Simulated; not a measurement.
**GeC+ (doublet): wave-function methods side by side at distance Ge1–C2 = 2.658 Å, cc-pVDZ**

How much of the correlation energy of GeC+ (doublet) does each wave-function method recover here?

The runs use an electronic-structure code, Gaussian basis; cc-pVDZ, core rule «outside noble gas», up to 15 orbitals frozen.

The runs, in order: UHF; CCSD(T) on ROHF; CCSD(T) on UHF; BCCD(T) on ROHF; CISD as a restricted active space (open shells left free, so some higher excitations enter); CCSDT(Q) on ROHF; CCSDT(Q) on UHF; CASSCF and MRCISD+Q, 3 electrons in 3 orbitals; CASSCF and NEVPT2, 3 electrons in 3 orbitals; CASSCF and MRCISD+Q, 7 electrons in 8 orbitals; CASSCF and NEVPT4(SD), 7 electrons in 8 orbitals; CASSCF and NEVPT2, 7 electrons in 8 orbitals; Full CI; Full CI in the symmetry of the determinant.

20 further runs of the same task are left out: 5 for a known fault of the program, 13 that didn't finish, 2 set aside as unsound or not needed. Runs told in other sessions of the task aren't counted.

### Step 1. The geometry

The geometry derives from a PBE0/def2-TZVP stationary point (not a proven minimum). One bond is set to the value named and the two fragments are kept rigid. No spin-orbit coupling is included. The filled d shell of Ge may be among the frozen orbitals whatever the setting's name suggests.

2 atoms, charge 1, spin multiplicity 2.

Atoms are counted from 1 here; the program's logs count them from 0.

No contacts short enough for the rule that draws bonds.

In the tables R marks a restricted open-shell determinant and U an unrestricted one; 'pair' is the active space of 3 electrons in 3 orbitals; 'valence' is the active space of 7 electrons in 8 orbitals; energies count from the table's Hartree-Fock row.

### Step 2. UHF

in.yaml

```yaml
crystal:
  periodic: [false, false, false]
  atoms:
    - {symbol: Ge, position_ang: [0.000000, 0.000000, 0.000000]}
    - {symbol: C, position_ang: [0.000000, 0.000000, 2.658000]}
basis:
  gaussian: {orbitals: cc-pVDZ}
total_charge: 1
magnetization: {spin_polarized: true, initial_magnetization: 1}
hamiltonian: {xc: hf}
output: {orbitals: {seedname: orbitals}}
```

Command:

```console
dft run in.yaml --threads 1 --pin off --events-out ev --progress --plain --max-ram 2393MiB
```

The program printed:

```text
Functional definition: HF
  name "HF"
  cite "Fock, Z. Phys. 61, 126 (1930) doi:10.1007/BF01340294"
  parent pbe
  exchange = exact_x
  correlation = 0
462 factors; integrals over basis functions are off by at most 6.7e-4 eV
mean field evaluation 1: about -57486.4346 eV, gradient 1.4e1 eV
mean field evaluation 2: about -57486.4350 eV, gradient 1.4e1 eV
mean field evaluation 4: about -57488.7519 eV, gradient 2.3e0 eV
mean field evaluation 8: about -57489.0757 eV, gradient 1.0e0 eV
mean field evaluation 16: about -57489.7736 eV, gradient 4.3e0 eV
mean field evaluation 32: about -57489.5184 eV, gradient 4.2e-1 eV
mean field evaluation 64: about -57490.0559 eV, gradient 9.3e-2 eV
mean field evaluation 96: about -57489.5533 eV, gradient 1.3e-2 eV
mean field evaluation 128: about -57489.6621 eV, gradient 4.9e-1 eV
mean field evaluation 160: about -57490.0569 eV, gradient 2.6e-1 eV
mean field evaluation 192: about -57490.1207 eV, gradient 5.6e-1 eV
mean field evaluation 224: about -57490.0528 eV, gradient 3.6e-1 eV
mean field evaluation 256: about -57489.5472 eV, gradient 1.7e-1 eV
mean field evaluation 288: about -57489.5152 eV, gradient 1.4e0 eV
mean field evaluation 320: about -57488.9714 eV, gradient 4.4e-1 eV
mean field evaluation 352: about -57488.9735 eV, gradient 9.1e-6 eV
mean field evaluation 384: about -57487.1659 eV, gradient 9.5e0 eV
mean field -57490.13107706 eV, -2112.7233488715 hartree, gradient 5.0e-6 eV, S^2 1.779347; 18 other end points of the search recorded, 0 dependent functions left out
reference -57490.13107706 eV, -2112.7233488715 hartree; 19, 18 occupied and 22, 23 virtual orbitals, 462 factors
Total energy: -57490.13107706 eV, -2112.7233488715 hartree
```

It took 4.8 s on 1 thread of Intel Xeon at 2.60GHz, shared host.

From the report: ⟨S²⟩ of the determinant 1.779 (pure doublet: 0.75). The determinant of HF (⟨S²⟩ 1.78) is far from a pure spin state, so its energy mixes those of several spin states; that is harmless only where they are near-degenerate.

### Step 3. CCSD(T) on ROHF

in.yaml

```yaml
crystal:
  periodic: [false, false, false]
  atoms:
    - {symbol: Ge, position_ang: [0.000000, 0.000000, 0.000000]}
    - {symbol: C, position_ang: [0.000000, 0.000000, 2.658000]}
basis:
  gaussian: {orbitals: cc-pVDZ}
total_charge: 1
magnetization: {spin_polarized: false, initial_magnetization: 1}
correlation: {method: ccsd_t, electrons: outside_noble_gas}
output: {forces: true}
```

The command is unchanged.

The program printed, cut to the lines that bear on the results:

```text
Functional definition: HF
  name "HF"
  cite "Fock, Z. Phys. 61, 126 (1930) doi:10.1007/BF01340294"
  parent pbe
[...]
462 factors; integrals over basis functions are off by at most 6.7e-4 eV
[...]
mean field -57488.88671312 eV, -2112.6776193401 hartree, gradient 6.9e-6 eV, S^2 0.750000; 19 other end points of the search recorded, 0 dependent functions left out
[...]
determinant -57488.88671312 eV, -2112.6776193401 hartree, with singles and doubles -57493.63804041 eV, -2112.8522273975 hartree
determinant -57488.36535583 eV, -2112.6584598132 hartree, with singles and doubles -57493.03696769 eV, -2112.8301383826 hartree
determinant -57488.03394842 eV, -2112.6462808153 hartree, with singles and doubles -57493.43504324 eV, -2112.8447673890 hartree
determinant -57487.23580093 eV, -2112.6169494363 hartree, with singles and doubles -57492.53538034 eV, -2112.8117053872 hartree
[...]
determinant -57487.10139003 eV, -2112.6120099267 hartree, with singles and doubles -57493.32577382 eV, -2112.8407518122 hartree
unrestricted determinant -57490.13107706 eV, -2112.7233488715 hartree, S^2 1.7793
15 core orbitals not correlated: weight in the atoms' cores, before any rotation towards them, 1.000 or more for the frozen orbitals, at most 0.000 for the correlated occupied ones
reference -57488.88671312 eV, -2112.6776193401 hartree; 4, 3 occupied and 22, 23 virtual orbitals, 462 factors
second order -3.35175920 eV of doubles, -0.07131928 eV of singles
cycle   1  -4.75305191 eV  change   -5.9e-7 eV  update   2.7e-6
[...]
cycle   5  -4.75305263 eV  change    1.8e-8 eV  update   3.7e-7
perturbative correction -0.20461883 eV, -0.0075196034 hartree
[...]
Total energy: -57493.84438458 eV, -2112.8598104060 hartree
Atom 0 at     0.000000     0.000000     0.000000 Å, force    -0.000000    -0.000000     1.356804 eV/Å
Atom 1 at     0.000000     0.000000     2.658000 Å, force     0.000000     0.000000    -1.356805 eV/Å
Dipole moment:    -0.000000    -0.000000    -0.089659 e Å
```

It took 14 s on 1 thread of Intel Xeon at 2.60GHz, shared host.

From the report: correlation -4.9577 eV; T1 0.056; largest double amplitude 0.24.

### Step 4. CCSD(T) on UHF

in.yaml, as its differences from that of step 3:

```diff
@@ -8,3 +8,3 @@
 total_charge: 1
-magnetization: {spin_polarized: false, initial_magnetization: 1}
+magnetization: {spin_polarized: true, initial_magnetization: 1}
 correlation: {method: ccsd_t, electrons: outside_noble_gas}
```

The command is unchanged.

The program printed, cut to the lines that bear on the results:

```text
Functional definition: HF
  name "HF"
  cite "Fock, Z. Phys. 61, 126 (1930) doi:10.1007/BF01340294"
  parent pbe
[...]
462 factors; integrals over basis functions are off by at most 6.7e-4 eV
[...]
mean field -57490.13107706 eV, -2112.7233488715 hartree, gradient 7.9e-6 eV, S^2 1.779347; 38 other end points of the search recorded, 0 dependent functions left out
determinant -57490.13107706 eV, -2112.7233488715 hartree, with singles and doubles -57493.56164501 eV, -2112.8494199184 hartree
determinant -57490.05613677 eV, -2112.7205948667 hartree, with singles and doubles -57493.46189432 eV, -2112.8457541482 hartree
determinant -57489.62877171 eV, -2112.7048894904 hartree, with singles and doubles -57493.60945032 eV, -2112.8511767311 hartree
determinant -57489.62241446 eV, -2112.7046558658 hartree, with singles and doubles -57493.24123145 eV, -2112.8376449371 hartree
[...]
determinant -57488.81187976 eV, -2112.6748692651 hartree, with singles and doubles -57493.16968910 eV, -2112.8350158045 hartree
15 core orbitals not correlated: weight in the atoms' cores, before any rotation towards them, 1.000 or more for the frozen orbitals, at most 0.000 for the correlated occupied ones
reference -57488.97353712 eV, -2112.6808100634 hartree; 4, 3 occupied and 22, 23 virtual orbitals, 462 factors
second order -3.28336451 eV of doubles, -0.00000000 eV of singles
cycle   1  -4.65979374 eV  change   -4.7e-7 eV  update   3.9e-6
[...]
cycle   5  -4.65979210 eV  change    8.9e-7 eV  update   5.4e-7
perturbative correction -0.20932227 eV, -0.0076924517 hartree
[...]
Total energy: -57493.84265150 eV, -2112.8597467162 hartree
Atom 0 at     0.000000     0.000000     0.000000 Å, force    -0.000000     0.000000     1.357401 eV/Å
Atom 1 at     0.000000     0.000000     2.658000 Å, force     0.000000    -0.000000    -1.357401 eV/Å
Dipole moment:    -0.000000     0.000000    -0.089816 e Å
```

It took 29 s on 1 thread of Intel Xeon at 2.60GHz, shared host.

From the report: ⟨S²⟩ of the determinant 0.771 (pure doublet: 0.75); correlation -4.8691 eV; T1 0.063; largest double amplitude 0.24.

### Step 5. BCCD(T) on ROHF

in.yaml

```yaml
crystal:
  periodic: [false, false, false]
  atoms:
    - {symbol: Ge, position_ang: [0.000000, 0.000000, 0.000000]}
    - {symbol: C, position_ang: [0.000000, 0.000000, 2.658000]}
basis:
  gaussian: {orbitals: cc-pVDZ}
total_charge: 1
magnetization: {spin_polarized: false, initial_magnetization: 1}
correlation: {method: bccd_t, electrons: outside_noble_gas}
```

The command is unchanged.

The program printed, cut to the lines that bear on the results:

```text
Functional definition: HF
  name "HF"
  cite "Fock, Z. Phys. 61, 126 (1930) doi:10.1007/BF01340294"
  parent pbe
[...]
462 factors; integrals over basis functions are off by at most 6.7e-4 eV
[...]
mean field -57488.88671312 eV, -2112.6776193401 hartree, gradient 6.9e-6 eV, S^2 0.750000; 19 other end points of the search recorded, 0 dependent functions left out
[...]
determinant -57488.88671312 eV, -2112.6776193401 hartree, with singles and doubles -57493.63804041 eV, -2112.8522273975 hartree
determinant -57488.36535583 eV, -2112.6584598132 hartree, with singles and doubles -57493.03696769 eV, -2112.8301383826 hartree
determinant -57488.03394842 eV, -2112.6462808153 hartree, with singles and doubles -57493.43504324 eV, -2112.8447673890 hartree
determinant -57487.23580093 eV, -2112.6169494363 hartree, with singles and doubles -57492.53538034 eV, -2112.8117053872 hartree
[...]
determinant -57488.88671312 eV, -2112.6776193401 hartree, with singles and doubles -57493.63976444 eV, -2112.8522907543 hartree
determinant -57488.03394842 eV, -2112.6462808153 hartree, with singles and doubles -57493.45478144 eV, -2112.8454927546 hartree
determinant -57487.10139003 eV, -2112.6120099267 hartree, with singles and doubles -57493.32577382 eV, -2112.8407518122 hartree
unrestricted determinant -57490.13107706 eV, -2112.7233488715 hartree, S^2 1.7793
15 core orbitals not correlated: weight in the atoms' cores, before any rotation towards them, 1.000 or more for the frozen orbitals, at most 0.000 for the correlated occupied ones
reference -57488.88671312 eV, -2112.6776193401 hartree; 4, 3 occupied and 22, 23 virtual orbitals, 462 factors
second order -3.35175920 eV of doubles, -0.07131928 eV of singles
cycle   1  -4.73455330 eV  change    1.8e-2 eV  update   1.9e-2
[...]
cycle  17  -4.72758212 eV  change   -3.6e-6 eV  update   5.9e-6
perturbative correction -0.21828982 eV, -0.0080220030 hartree
Total energy: -57493.83258506 eV, -2112.8593767816 hartree
```

It took 14 s on 1 thread of Intel Xeon at 2.60GHz, shared host.

From the report: correlation -4.9459 eV; largest double amplitude 0.22.

### Step 6. CISD as a restricted active space (open shells left free, so some higher excitations enter)

in.yaml, as its differences from that of step 5:

```diff
@@ -9,2 +9,2 @@
 magnetization: {spin_polarized: false, initial_magnetization: 1}
-correlation: {method: bccd_t, electrons: outside_noble_gas}
+correlation: {active_space: {ras: {orbitals: [3, 1, 22], electrons: 7, max_holes: 2, max_particles: 2}, fixed_orbitals: true}}
```

Same command.

The program printed, cut to the lines that bear on the results:

```text
Functional definition: HF
  name "HF"
  cite "Fock, Z. Phys. 61, 126 (1930) doi:10.1007/BF01340294"
  parent pbe
[...]
462 factors; integrals over basis functions are off by at most 6.7e-4 eV
[...]
mean field -57488.88671312 eV, -2112.6776193401 hartree, gradient 6.9e-6 eV, S^2 0.750000; 13 other end points of the search recorded, 0 dependent functions left out
reference -57488.88671312 eV, -2112.6776193401 hartree; 19, 18 occupied and 22, 23 virtual orbitals, 462 factors
state -57493.26417665 eV, -2112.8384881579 hartree
Total energy: -57493.26417665 eV, -2112.8384881579 hartree
```

Run time: 3.1 s. Hardware: 1 thread of Intel Xeon at 2.60GHz, shared host.

From the report: 3,342 determinants.

### Step 7. CCSDT(Q) on ROHF

in.yaml, as its differences from that of step 6:

```diff
@@ -9,2 +9,2 @@
 magnetization: {spin_polarized: false, initial_magnetization: 1}
-correlation: {active_space: {ras: {orbitals: [3, 1, 22], electrons: 7, max_holes: 2, max_particles: 2}, fixed_orbitals: true}}
+correlation: {method: ccsdt_q, electrons: outside_noble_gas}
```

Launched as before.

The program printed, cut to the lines that bear on the results:

```text
Functional definition: HF
  name "HF"
  cite "Fock, Z. Phys. 61, 126 (1930) doi:10.1007/BF01340294"
  parent pbe
[...]
763 factors; integrals over basis functions are off by at most 1.5e-7 eV
[...]
mean field -57488.88672237 eV, -2112.6776196802 hartree, gradient 5.0e-6 eV, S^2 0.750000; 19 other end points of the search recorded, 0 dependent functions left out
[...]
determinant -57488.88672237 eV, -2112.6776196802 hartree, with singles and doubles -57493.63806039 eV, -2112.8522281318 hartree
determinant -57488.36536986 eV, -2112.6584603287 hartree, with singles and doubles -57493.03698113 eV, -2112.8301388763 hartree
determinant -57488.03396052 eV, -2112.6462812601 hartree, with singles and doubles -57493.43505546 eV, -2112.8447678382 hartree
determinant -57487.23581184 eV, -2112.6169498372 hartree, with singles and doubles -57492.53539222 eV, -2112.8117058238 hartree
[...]
determinant -57488.88672237 eV, -2112.6776196802 hartree, with singles and doubles -57493.63978830 eV, -2112.8522916314 hartree
determinant -57488.03396052 eV, -2112.6462812601 hartree, with singles and doubles -57493.45479610 eV, -2112.8454932933 hartree
determinant -57487.10138769 eV, -2112.6120098407 hartree, with singles and doubles -57493.32582762 eV, -2112.8407537893 hartree
unrestricted determinant -57490.13109529 eV, -2112.7233495414 hartree, S^2 1.7793
15 core orbitals not correlated: weight in the atoms' cores, before any rotation towards them, 1.000 or more for the frozen orbitals, at most 0.000 for the correlated occupied ones
reference -57488.88672237 eV, -2112.6776196802 hartree; 4, 3 occupied and 22, 23 virtual orbitals, 763 factors
second order -3.35178267 eV of doubles, -0.07131962 eV of singles
cycle   1  -4.18131826 eV  change   -7.6e-1 eV  update   1.1e-1
[...]
cycle  35  -5.03015241 eV  change    6.7e-7 eV  update   8.0e-7
perturbative correction -0.01971597 eV, -0.0007245485 hartree
Total energy: -57493.93659075 eV, -2112.8631989202 hartree
```

Run time: 21 s. Hardware: 1 thread of Intel Xeon at 2.60GHz, shared host.

From the report: correlation -5.0499 eV; T1 0.068; largest double amplitude 0.26.

### Step 8. CCSDT(Q) on UHF

in.yaml, as its differences from that of step 7:

```diff
@@ -8,3 +8,3 @@
 total_charge: 1
-magnetization: {spin_polarized: false, initial_magnetization: 1}
+magnetization: {spin_polarized: true, initial_magnetization: 1}
 correlation: {method: ccsdt_q, electrons: outside_noble_gas}
```

Launched as before.

The program printed, cut to the lines that bear on the results:

```text
Functional definition: HF
  name "HF"
  cite "Fock, Z. Phys. 61, 126 (1930) doi:10.1007/BF01340294"
  parent pbe
[...]
763 factors; integrals over basis functions are off by at most 1.5e-7 eV
[...]
mean field -57490.13109529 eV, -2112.7233495414 hartree, gradient 1.4e-6 eV, S^2 1.779347; 38 other end points of the search recorded, 0 dependent functions left out
determinant -57490.13109529 eV, -2112.7233495414 hartree, with singles and doubles -57493.56167093 eV, -2112.8494208709 hartree
determinant -57490.05615434 eV, -2112.7205955125 hartree, with singles and doubles -57493.46191674 eV, -2112.8457549722 hartree
determinant -57489.62878592 eV, -2112.7048900126 hartree, with singles and doubles -57493.60947160 eV, -2112.8511775133 hartree
determinant -57489.62243291 eV, -2112.7046565436 hartree, with singles and doubles -57493.24126175 eV, -2112.8376460508 hartree
[...]
determinant -57488.99320685 eV, -2112.6815329127 hartree, with singles and doubles -57493.17582403 eV, -2112.8352412587 hartree
determinant -57488.97354746 eV, -2112.6808104434 hartree, with singles and doubles -57493.63335409 eV, -2112.8520551785 hartree
determinant -57488.81190651 eV, -2112.6748702480 hartree, with singles and doubles -57493.16972287 eV, -2112.8350170453 hartree
15 core orbitals not correlated: weight in the atoms' cores, before any rotation towards them, 1.000 or more for the frozen orbitals, at most 0.000 for the correlated occupied ones
reference -57488.97354746 eV, -2112.6808104434 hartree; 4, 3 occupied and 22, 23 virtual orbitals, 763 factors
second order -3.28338756 eV of doubles, -0.00000000 eV of singles
cycle   1  -4.03271665 eV  change   -7.5e-1 eV  update   1.1e-1
[...]
cycle  35  -4.94265691 eV  change    8.7e-7 eV  update   8.4e-7
perturbative correction -0.02370235 eV, -0.0008710454 hartree
Total energy: -57493.93990672 eV, -2112.8633207800 hartree
```

It took 36 s on 1 thread of Intel Xeon at 2.60GHz, shared host.

From the report: ⟨S²⟩ of the determinant 0.771 (pure doublet: 0.75); correlation -4.9664 eV; T1 0.075; largest double amplitude 0.27.

### Step 9. CASSCF and MRCISD+Q, 3 electrons in 3 orbitals

in.yaml

```yaml
crystal:
  periodic: [false, false, false]
  atoms:
    - {symbol: Ge, position_ang: [0.000000, 0.000000, 0.000000]}
    - {symbol: C, position_ang: [0.000000, 0.000000, 2.658000]}
basis:
  gaussian: {orbitals: cc-pVDZ}
total_charge: 1
magnetization: {spin_polarized: false, initial_magnetization: 1}
correlation: {method: fic_mrcisd_q, electrons: outside_noble_gas, active_space: {window: {electrons: 3, orbitals: 3}}}
```

Launched as before.

The program printed, cut to the lines that bear on the results:

```text
Functional definition: HF
  name "HF"
  cite "Fock, Z. Phys. 61, 126 (1930) doi:10.1007/BF01340294"
  parent pbe
[...]
462 factors; integrals over basis functions are off by at most 6.7e-4 eV
[...]
mean field -57488.88671312 eV, -2112.6776193401 hartree, gradient 6.9e-6 eV, S^2 0.750000; 13 other end points of the search recorded, 0 dependent functions left out
reference -57488.88671312 eV, -2112.6776193401 hartree; 19, 18 occupied and 22, 23 virtual orbitals, 462 factors
state -57490.04899396 eV, -2112.7203323733 hartree
contracted CI cycle   1: correlation 0.00000000 eV, 0.0000000000 hartree, residual 1.25e1 eV
contracted CI cycle   2: correlation -3.37078569 eV, -0.1238740893 hartree, residual 2.25e0 eV
contracted CI cycle   3: correlation -3.50501055 eV, -0.1288067621 hartree, residual 7.75e-1 eV
contracted CI cycle   4: correlation -3.52007167 eV, -0.1293602480 hartree, residual 2.84e-1 eV
[...]
contracted CI cycle  18: correlation -3.69959264 eV, -0.1359575220 hartree, residual 6.08e-4 eV
contracted CI cycle  19: correlation -3.69959266 eV, -0.1359575226 hartree, residual 4.25e-4 eV
contracted CI cycle  20: correlation -3.69959267 eV, -0.1359575228 hartree, residual 2.59e-4 eV
contracted CI cycle  21: correlation -3.69959267 eV, -0.1359575229 hartree, residual 1.63e-4 eV
contracted CI cycle  22: correlation -3.69959267 eV, -0.1359575229 hartree, residual 9.33e-5 eV
state -57488.96818956 eV, -2112.6806135442 hartree; corrected -57493.65791258 eV, -2112.8529576864 hartree
state -57489.30246397 eV, -2112.6928979020 hartree; corrected -57493.96362164 eV, -2112.8641922870 hartree
the orbitals are reached from a further start. From the first start the search ends at -57490.04899053 eV, -2112.7203322472 hartree
WARN: the results are in doubt because another end's mean lies 0.747 eV lower, and its corrected mean 0.021 eV higher
Total energy: -57493.96362164 eV, -2112.8641922870 hartree
In doubt: another end's mean lies 0.747 eV lower, and its corrected mean 0.021 eV higher
```

It took 8 s on 1 thread of Intel Xeon at 2.60GHz, shared host.

From the report: 2 determinants; active occupations 1.95, 1.00, 0.05. The program marks this result as in doubt; its last lines say why.

### Step 10. CASSCF and NEVPT2, 3 electrons in 3 orbitals

in.yaml, as its differences from that of step 9:

```diff
@@ -9,2 +9,2 @@
 magnetization: {spin_polarized: false, initial_magnetization: 1}
-correlation: {method: fic_mrcisd_q, electrons: outside_noble_gas, active_space: {window: {electrons: 3, orbitals: 3}}}
+correlation: {method: sc_nevpt2, electrons: outside_noble_gas, active_space: {window: {electrons: 3, orbitals: 3}}}
```

Launched as before.

The program printed, cut to the lines that bear on the results:

```text
Functional definition: HF
  name "HF"
  cite "Fock, Z. Phys. 61, 126 (1930) doi:10.1007/BF01340294"
  parent pbe
[...]
462 factors; integrals over basis functions are off by at most 6.7e-4 eV
[...]
mean field -57488.88671312 eV, -2112.6776193401 hartree, gradient 6.9e-6 eV, S^2 0.750000; 13 other end points of the search recorded, 0 dependent functions left out
reference -57488.88671312 eV, -2112.6776193401 hartree; 19, 18 occupied and 22, 23 virtual orbitals, 462 factors
state -57490.04899396 eV, -2112.7203323733 hartree
state -57490.04899396 eV, -2112.7203323733 hartree; corrected -57492.77497748 eV, -2112.8205104198 hartree
state -57489.30246397 eV, -2112.6928979020 hartree
state -57489.30246397 eV, -2112.6928979020 hartree; corrected -57492.26448154 eV, -2112.8017500400 hartree
state -57490.04899396 eV, -2112.7203323733 hartree; corrected -57492.77497748 eV, -2112.8205104198 hartree
state -57488.96818956 eV, -2112.6806135442 hartree
state -57488.96818956 eV, -2112.6806135442 hartree; corrected -57491.52931210 eV, -2112.7747330614 hartree
state -57490.04899396 eV, -2112.7203323733 hartree; corrected -57492.77497748 eV, -2112.8205104198 hartree
Total energy: -57492.77497748 eV, -2112.8205104198 hartree
```

It took 7 s on 1 thread of Intel Xeon at 2.60GHz, shared host.

From the report: 5 determinants; active occupations 1.78, 1.00, 0.22.

(Part 1 of 2 ends here.)
